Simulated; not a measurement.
# C7H6O: a spread of methods and bases, part 2 of 2

Gaussian basis; the settings change from run to run. Earlier steps stand in the parts before.

### 7 PBEsol/def2-TZVPD

Set apart from the defaults: finite nuclei, D3(BJ) dispersion.

File in.yaml:

```yaml
crystal:
  periodic: [false, false, false]
  atoms:
    - {symbol: O, position_ang: [1.382249, -1.702470, 2.320045]}
    - {symbol: C, position_ang: [1.251844, -0.585628, 1.889542]}
    - {symbol: C, position_ang: [0.460154, -0.228490, 0.699354]}
    - {symbol: C, position_ang: [0.388017, 1.102266, 0.302377]}
    - {symbol: C, position_ang: [-0.351699, 1.456313, -0.814321]}
    - {symbol: C, position_ang: [-1.019257, 0.475561, -1.533005]}
    - {symbol: C, position_ang: [-0.949667, -0.857040, -1.139102]}
    - {symbol: C, position_ang: [-0.212110, -1.210445, -0.025686]}
    - {symbol: H, position_ang: [1.744099, 0.276822, 2.389198]}
    - {symbol: H, position_ang: [0.916022, 1.858535, 0.875267]}
    - {symbol: H, position_ang: [-0.409032, 2.492779, -1.125208]}
    - {symbol: H, position_ang: [-1.599078, 0.748982, -2.407359]}
    - {symbol: H, position_ang: [-1.474716, -1.616304, -1.706966]}
    - {symbol: H, position_ang: [-0.139825, -2.240180, 0.304665]}
basis:
  gaussian: {orbitals: def2-TZVPD, nuclear_model: gaussian}
hamiltonian: {xc: {name: PBEsol}, dispersion: d3bj}
output: {forces: true}
```

The run is started by

```sh
$ dft run in.yaml --threads 2 --pin off --events-out ev --progress --plain --max-ram 32768MiB --backend cuda --devices 0, --max-vram 18GiB
```

The program printed, cut to the lines that bear on the results:

```text
Functional definition: PBEsol
  name "PBEsol"
  cite "Perdew et al., Phys. Rev. Lett. 100, 136406 (2008) doi:10.1103/PhysRevLett.100.136406"
  cite "Perdew, Burke & Ernzerhof, Phys. Rev. Lett. 77, 3865 (1996) doi:10.1103/PhysRevLett.77.3865"
  parent pbesol
[...]
1708 factors; their error is unknown
[...]
mean field -9357.23953610 eV, -343.8722103869 hartree, gradient 2.2e-5 eV, S^2 0.000000; 0 other end points of the search recorded, 0 dependent functions left out
[...]
reference -9357.23959918 eV, -343.8722127050 hartree; 28, 28 occupied and 325, 325 virtual orbitals, 1708 factors
Total energy: -9357.39049348 eV, -343.8777579682 hartree
Atom 0 at     1.382249    -1.702470     2.320045 Å, force     0.103729    -0.947803     0.355895 eV/Å
Atom 1 at     1.251844    -0.585628     1.889542 Å, force    -0.237095     0.530321    -0.450451 eV/Å
[...]
Atom 4 at    -0.351699     1.456313    -0.814321 Å, force     0.020356    -0.039737     0.037291 eV/Å
Atom 5 at    -1.019257     0.475561    -1.533005 Å, force     0.014428    -0.018999     0.024499 eV/Å
Atom 6 at    -0.949667    -0.857040    -1.139102 Å, force     0.030126     0.035902     0.034268 eV/Å
Atom 7 at    -0.212110    -1.210445    -0.025686 Å, force    -0.024214     0.053284    -0.045692 eV/Å
Atom 8 at     1.744099     0.276822     2.389198 Å, force     0.180382     0.372639     0.170428 eV/Å
Atom 9 at     0.916022     1.858535     0.875267 Å, force     0.198141     0.256989     0.220765 eV/Å
Atom 10 at    -0.409032     2.492779    -1.125208 Å, force    -0.021086     0.361222    -0.109792 eV/Å
Atom 11 at    -1.599078     0.748982    -2.407359 Å, force    -0.201030     0.094603    -0.303119 eV/Å
Atom 12 at    -1.474716    -1.616304    -1.706966 Å, force    -0.183478    -0.264491    -0.198726 eV/Å
Atom 13 at    -0.139825    -2.240180     0.304665 Å, force     0.041688    -0.374407     0.141580 eV/Å
Dipole moment:    -0.246379     0.476512    -0.451335 e Å
```

It took 22 s on 1 × H100 (card shared with other runs) with 2 threads of AMD EPYC 7R13, shared host; peak host memory 0.88 GiB.

Largest force 1.018 eV/Å, dipole 3.37 D.

### 8 wB97M-V/aug-pcseg-2

in.yaml: that of step 7 with these lines changed.

```diff
@@ -18,4 +18,3 @@
 basis:
-  gaussian: {orbitals: def2-TZVPD, nuclear_model: gaussian}
-hamiltonian: {xc: {name: PBEsol}, dispersion: d3bj}
-output: {forces: true}
+  gaussian: {orbitals: aug-pcseg-2}
+hamiltonian: {xc: {name: wB97M-V}}
```

Launched as before.

The program printed, cut to the lines that bear on the results:

```text
Functional definition: wB97M-V
  name "wB97M-V"
  cite "Mardirossian & Head-Gordon, J. Chem. Phys. 144, 214110 (2016) doi:10.1063/1.4952647"
  cite "Becke, J. Chem. Phys. 107, 8554 (1997) doi:10.1063/1.475007"
  cite "Vydrov & Van Voorhis, J. Chem. Phys. 133, 244103 (2010) doi:10.1063/1.3521275"
  # Of w^i u^j: cxij and so on, Table III.
[...]
  gx(w, u) = 1 - cx + cx01*u + cx10*w
  gss(w, u) = css00 + css04*u^4 + css10*w + css20*w^2 + css43*w^4*u^3
  gos(w, u) = cos00 + cos10*w + (cos20 + cos21*u)*w^2 + (cos60 + cos61*u)*w^6
[...]
      + integral(e_c_pw_mod_opposite_spin*gos(b97_w_opposite, b97_u_opposite)) + vv10(b, c)
1973 factors; their error is unknown
877 factors; integrals over basis functions are off by at most 3.5e-5 eV
[...]
mean field -9403.25364096 eV, -345.5631975509 hartree, gradient 6.9e-5 eV, S^2 0.000000; 0 other end points of the search recorded, 5 dependent functions left out
reference -9403.25372881 eV, -345.5632007794 hartree; 28, 28 occupied and 473, 473 virtual orbitals, 1973 factors
Total energy: -9403.25372881 eV, -345.5632007794 hartree
```

Wall time 21 s (1 × H100 (card shared with other runs) with 2 threads of AMD EPYC 7R13, shared host); peak host memory 1.2 GiB.

### 9 wPBEh/def2-TZVPD

Set apart from the defaults: the search for lower states set to full.

in.yaml: that of step 8 with these lines changed.

```diff
@@ -18,3 +18,4 @@
 basis:
-  gaussian: {orbitals: aug-pcseg-2}
-hamiltonian: {xc: {name: wB97M-V}}
+  gaussian: {orbitals: def2-TZVPD}
+hamiltonian: {xc: {name: wPBEh}}
+scf: {lower_state_search: full}
```

Launched as before.

The program printed, cut to the lines that bear on the results:

```text
Functional definition: wPBEh
  name "wPBEh"
  cite "Heyd, Scuseria & Ernzerhof, J. Chem. Phys. 118, 8207 (2003) doi:10.1063/1.1564060"
  cite "Krukau, Vydrov, Izmaylov & Scuseria, J. Chem. Phys. 125, 224106 (2006) doi:10.1063/1.2404663"
  cite "Heyd & Scuseria, J. Chem. Phys. 120, 7274 (2004) doi:10.1063/1.1668634"
  cite "Ernzerhof & Perdew, J. Chem. Phys. 109, 3313 (1998) doi:10.1063/1.476928"
  cite "Perdew, Burke & Ernzerhof, Phys. Rev. Lett. 77, 3865 (1996) doi:10.1103/PhysRevLett.77.3865"
  parent pbe
[...]
1708 factors; their error is unknown
192 factors; integrals over basis functions are off by at most 5.3e-7 eV
[...]
mean field -9396.82990887 eV, -345.3271297507 hartree, gradient 1.5e-5 eV, S^2 0.000000; 0 other end points of the search recorded, 0 dependent functions left out
reference -9396.82996731 eV, -345.3271318985 hartree; 28, 28 occupied and 325, 325 virtual orbitals, 1708 factors
Total energy: -9396.82996731 eV, -345.3271318985 hartree
```

Wall time 17 s (1 × H100 (card shared with other runs) with 2 threads of AMD EPYC 7R13, shared host); peak host memory 0.89 GiB.

### 10 wB97X-V/def2-mTZVP

Set apart from the defaults: charge -1, multiplicity 2.

in.yaml: that of step 9 with these lines changed.

```diff
@@ -18,4 +18,6 @@
 basis:
-  gaussian: {orbitals: def2-TZVPD}
-hamiltonian: {xc: {name: wPBEh}}
-scf: {lower_state_search: full}
+  gaussian: {orbitals: def2-mTZVP}
+total_charge: -1
+magnetization: {spin_polarized: true, initial_magnetization: 1}
+hamiltonian: {xc: {name: wB97X-V}}
+output: {forces: true}
```

The run is started by

```sh
$ dft run in.yaml --threads 2 --pin off --events-out ev --progress --plain --max-ram 32768MiB --backend cpu
```

The program printed, cut to the lines that bear on the results:

```text
Functional definition: wB97X-V
  name "wB97X-V"
  cite "Mardirossian & Head-Gordon, Phys. Chem. Chem. Phys. 16, 9904 (2014) doi:10.1039/C3CP54374A"
  cite "Becke, J. Chem. Phys. 107, 8554 (1997) doi:10.1063/1.475007"
  cite "Vydrov & Van Voorhis, J. Chem. Phys. 133, 244103 (2010) doi:10.1063/1.3521275"
[...]
      + integral(e_c_pw_opposite_spin*poly(b97_u_opposite, cos0, cos1)) + vv10(b, c)
1655 factors; integrals over basis functions are off by at most 1.0e-3 eV
423 factors; integrals over basis functions are off by at most 1.1e-5 eV
[...]
mean field -9403.35404364 eV, -345.5668872815 hartree, gradient 4.9e-5 eV, S^2 0.776835; 2 other end points of the search recorded, 0 dependent functions left out
[...]
reference -9403.35404166 eV, -345.5668872086 hartree; 29, 28 occupied and 146, 147 virtual orbitals, 1655 factors
Total energy: -9403.35404166 eV, -345.5668872086 hartree
[...]
Atom 4 at    -0.351699     1.456313    -0.814321 Å, force     0.779382     0.329957     1.020409 eV/Å
Atom 5 at    -1.019257     0.475561    -1.533005 Å, force    -0.819758    -0.002289    -1.149769 eV/Å
Atom 6 at    -0.949667    -0.857040    -1.139102 Å, force     0.325193    -0.388165     0.542497 eV/Å
Atom 7 at    -0.212110    -1.210445    -0.025686 Å, force    -0.911358    -0.906809    -1.077383 eV/Å
Atom 8 at     1.744099     0.276822     2.389198 Å, force     0.098943     0.266691     0.079407 eV/Å
Atom 9 at     0.916022     1.858535     0.875267 Å, force     0.077822     0.108665     0.084793 eV/Å
Atom 10 at    -0.409032     2.492779    -1.125208 Å, force    -0.009870     0.216234    -0.061812 eV/Å
Atom 11 at    -1.599078     0.748982    -2.407359 Å, force    -0.108038     0.043662    -0.161342 eV/Å
Atom 12 at    -1.474716    -1.616304    -1.706966 Å, force    -0.108959    -0.153352    -0.118888 eV/Å
Atom 13 at    -0.139825    -2.240180     0.304665 Å, force     0.014242    -0.095003     0.041016 eV/Å
Dipole moment:    -0.359730     0.532373    -0.622797 e Å
```

Wall time 37 s (2 threads of AMD EPYC 7R13, shared host); peak memory 0.99 GiB.

Largest force 4.806 eV/Å, ⟨S²⟩ 0.777.

### 11 All runs side by side

| level | charge | multiplicity | geometry | functions | energy (eV) | time |
| --- | --- | --- | --- | --- | --- | --- |
| r2SCANh/def2-TZVPD | 0 | 1 | relaxed | 353 | -9401.341 | 13 s |
| RPBE/def2-mTZVP | 0 | 1 | relaxed | 175 | -9408.848 | 3.4 s |
| B3LYP5/STO-3G | 0 | 1 | relaxed | 46 | -9278.550 | 4.5 s |
| PBE0-DH/6-31++G** | 1 | 2 | relaxed | 188 | -9382.679 | 4.6 min |
| SVWN5/def2-TZVPD | 0 | 3 | shaken | 353 | -9294.392 | 35 s |
| PBEsol/def2-TZVPD | 0 | 1 | relaxed | 353 | -9357.390 | 22 s |
| wB97M-V/aug-pcseg-2 | 0 | 1 | relaxed | 506 | -9403.254 | 21 s |
| wPBEh/def2-TZVPD | 0 | 1 | relaxed | 353 | -9396.830 | 17 s |
| wB97X-V/def2-mTZVP | -1 | 2 | relaxed | 175 | -9403.354 | 37 s |

### 12 What came out

The summary covers parts 1 to 2.

| quantity | value |
| --- | --- |
| runs | 9 |
| quickest | RPBE/def2-mTZVP, 3.4 s |
| slowest | PBE0-DH/6-31++G**, 4.6 min |
| spread of total energies, same state and geometry | 130.3 eV |
| dipole, same state and geometry | 1.86 to 3.37 D |

What this shows: Run time spans a factor of 82, from RPBE/def2-mTZVP to PBE0-DH/6-31++G**. The jobs differ in tasks and options as well as level. Total energies at one charge and spin differ by 130 eV between levels, so only differences within one level mean anything. At the PBE0-D4/def2-TZVP geometry and in the same state, runs without warnings or point charges leave forces up to 5.45 eV/Å (B3LYP5/STO-3G).
